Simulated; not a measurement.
# Be3Pd2S: one candidate of a structure search

Aim: relax a trial structure of Be3Pd2S and see where it ends.

Computed with an electronic-structure code (DFT PBE, scalar-relativistic, plane waves, PAW, unless a step's input says otherwise).

1 further run of the same task is left out (it didn't finish).

## 1. The structure to begin with

Symmetry: R-3m, No. 166, trigonal system. The conventional cell has a = 4.852 Å, b = 4.852 Å, c = 11.517 Å, α = 90.00°, β = 90.00°, γ = 120.00°. Around Be (site symmetry 2/m) lie 2 S at 2.38 Å and 4 Be at 2.43 Å. Around Pd (site symmetry 3m) lie 9 Be at 2.79 to 2.81 Å and 3 S at 2.84 Å and 4 Pd at 2.85 to 2.97 Å. S (site symmetry -3m) is surrounded by 6 Be at 2.38 Å and 6 Pd at 2.84 Å.

As a file:

```
Be Pd S
1.0
     2.42591    1.40060    3.83914
    -2.42591    1.40060    3.83914
     0.00000   -2.80120    3.83914
Be Pd S
3 2 1
Cartesian
  -1.2130 0.7003 1.9196
  1.2130 0.7003 1.9196
  0.0000 -1.4006 1.9196
  0.0000 0.0000 7.1842
  0.0000 0.0000 4.3332
  0.0000 0.0000 0.0000
```

Recipe of the guess: species swapped into a database cell of Er2Al3Cu (R-3m, No. 166), with Pd on the Er sites, Be on the Al sites and S on the Cu sites. Lengths come from tabulated atomic sizes and are only a guess.

## 2. The guess as it stands, on a coarse mesh

input.yaml

```yaml
crystal:
  lattice:
    - [2.42590687, 1.40059799, 3.83913856]
    - [-2.42590687, 1.40059799, 3.83913856]
    - [0.0, -2.80119597, 3.83913856]
  atoms:
    - { symbol: Be, position: [0.0, 0.5, 0.0] }
    - { symbol: Be, position: [0.5, 0.0, 0.0] }
    - { symbol: Be, position: [0.0, 0.0, 0.5] }
    - { symbol: Pd, position: [0.62376601, 0.62376601, 0.62376601] }
    - { symbol: Pd, position: [0.37623399, 0.37623399, 0.37623399] }
    - { symbol: S, position: [0.0, 0.0, 0.0] }
basis:
  ecutwfc: 420
kpoints:
  mp_grid: { grid: [6, 6, 6] }
hamiltonian:
  xc: pbe
scf:
  occupations: { method: gaussian, width: 0.1 }
  lower_state_search: "off"
output:
  forces: true
  stress: true
  eigenvalues: true
```

Command:

```console
dft run input.yaml --threads 1 --pin off --max-ram 2560MiB --backend cpu --events-out ev --progress --plain --runs-dir out
```

The log of the run, cut to the lines that bear on the results:

```text
Warning: RAYON_NUM_THREADS=1 ignored (pool sized by the plan → 1); use --threads N
[...]
Pseudopotentials: kind: paw
Pseudopotential: Be, paw, valence charge 2, recommended cutoff 420 eV (normal), Be.paw
Pseudopotential: Pd, paw, valence charge 18, recommended cutoff 420 eV (normal), Pd.paw
Pseudopotential: S, paw, valence charge 6, recommended cutoff 420 eV (normal), S.paw
Functional definition: PBE
[...]
Crystal: 6 atoms, lattice volume = 78.266 Å³
Basis set: ecut = 420 eV, 1495 PW (Γ), exchange–correlation on 64×64×64 points (8 copies of the dense FFT grid, shifted against one another)
Bands: 30, of which v1, the nominal top of the filled ones, is band 24 counted from 1 (23 counted from 0)
Symmetry: 12 space group operations
[...]
SCF converged after 6 iterations
Free energy (F): -15126.201904 eV
[...]
E sigma→0 (E₀):  -15126.198532 eV
Entropy (-TS):   -0.006744 eV (-1.124 meV/atom)
Fermi energy:    12.088228 eV
[...]
--- Forces (eV/Å), atoms counted from 1 ---
  atom   1  Be    -0.00000000     0.00000000    -0.00000000
  atom   2  Be     0.00000000     0.00000000    -0.00000000
  atom   3  Be    -0.00000000     0.00000000    -0.00000000
  atom   4  Pd     0.00000000    -0.00000000    -0.17605517
  atom   5  Pd     0.00000000     0.00000000     0.17605517
  atom   6  S      0.00000000     0.00000000    -0.00000000
[...]
--- Stress (GPa, compression-positive) ---
      -11.971359       0.000000      -0.000000
        0.000000     -11.971359      -0.000000
       -0.000000      -0.000000     -14.818478
  P = ⅓ Tr σ = -12.9204 GPa (-129.204 kbar)
--- Band table (eV; the first three rows and the last of 32) ---
[...]
```

It took 2.8 s on 1 thread of Intel Xeon Platinum 8488C (Sapphire Rapids), shared host; peak memory 0.42 GiB.

From the probe: pressure -12.9 GPa, largest force 0.18 eV/Å, gap on this mesh none (metal). A guess like this is first relaxed loosely on the coarse mesh.

## 3. Spin check on a coarse mesh

input.yaml: that of step 2 with these lines changed.

```diff
@@ -9,4 +9,4 @@
     - { symbol: Be, position: [0.0, 0.0, 0.5] }
-    - { symbol: Pd, position: [0.62376601, 0.62376601, 0.62376601] }
-    - { symbol: Pd, position: [0.37623399, 0.37623399, 0.37623399] }
+    - { symbol: Pd, position: [0.62376601, 0.62376601, 0.62376601], spin: 1.0 }
+    - { symbol: Pd, position: [0.37623399, 0.37623399, 0.37623399], spin: 1.0 }
     - { symbol: S, position: [0.0, 0.0, 0.0] }
@@ -25 +25,4 @@
   eigenvalues: true
+  populations: true
+magnetization:
+  spin_polarized: true
```

Command:

```console
dft run input.yaml --threads 1 --pin off --max-ram 2560MiB --backend cpu --events-out ev --progress --plain --runs-dir out
```

The log of the run, cut to the lines that bear on the results:

```text
[...]
SCF converged after 14 iterations
Magnetization: -0.0000 μB (24.0000 up, 24.0000 down)
Absolute magnetization: 0.0000 μB (∫|ρ↑−ρ↓|, with the PAW one-centre terms)
Spin contamination: 0.0000 ħ² per cell (⟨S²⟩ above its minimum at these occupations)
[...]
       -0.000000      -0.000000     -14.818886
  P = ⅓ Tr σ = -12.9212 GPa (-129.212 kbar)
--- Band table (eV; the first three rows and the last of 64) ---
[...]
--- Löwdin populations: 6 sites ---
  site symbol       q [e]    m [muB]
     0     Be      1.0987    -0.0000
     1     Be      1.0987    -0.0000
     2     Be      1.0987    -0.0000
     3     Pd     17.4990    -0.0000
     4     Pd     17.4990    -0.0000
     5      S      6.9318    -0.0000
  spilling = 0.057791 (of n_electrons = 48.000000)
```

Wall time 9.8 s (1 thread of Intel Xeon Platinum 8488C (Sapphire Rapids), shared host); peak memory 0.48 GiB.

Per atom:

```csv
atom,Löwdin electrons
Be1,1.10
Be2,1.10
Be3,1.10
Pd4,17.50
Pd5,17.50
S6,6.93
```

The Löwdin counts miss 2.77 of the 48 electrons, which the atomic orbitals do not span, so they are no charges.

The same cell is solved with trial moments on Pd. The largest site moment that stays is 0.00 μB and the cell's total 0.00 μB. The workflow keeps spin only above 0.25 μB on a site, so the next run goes without spin.

(Continued in part 2 of 4.)
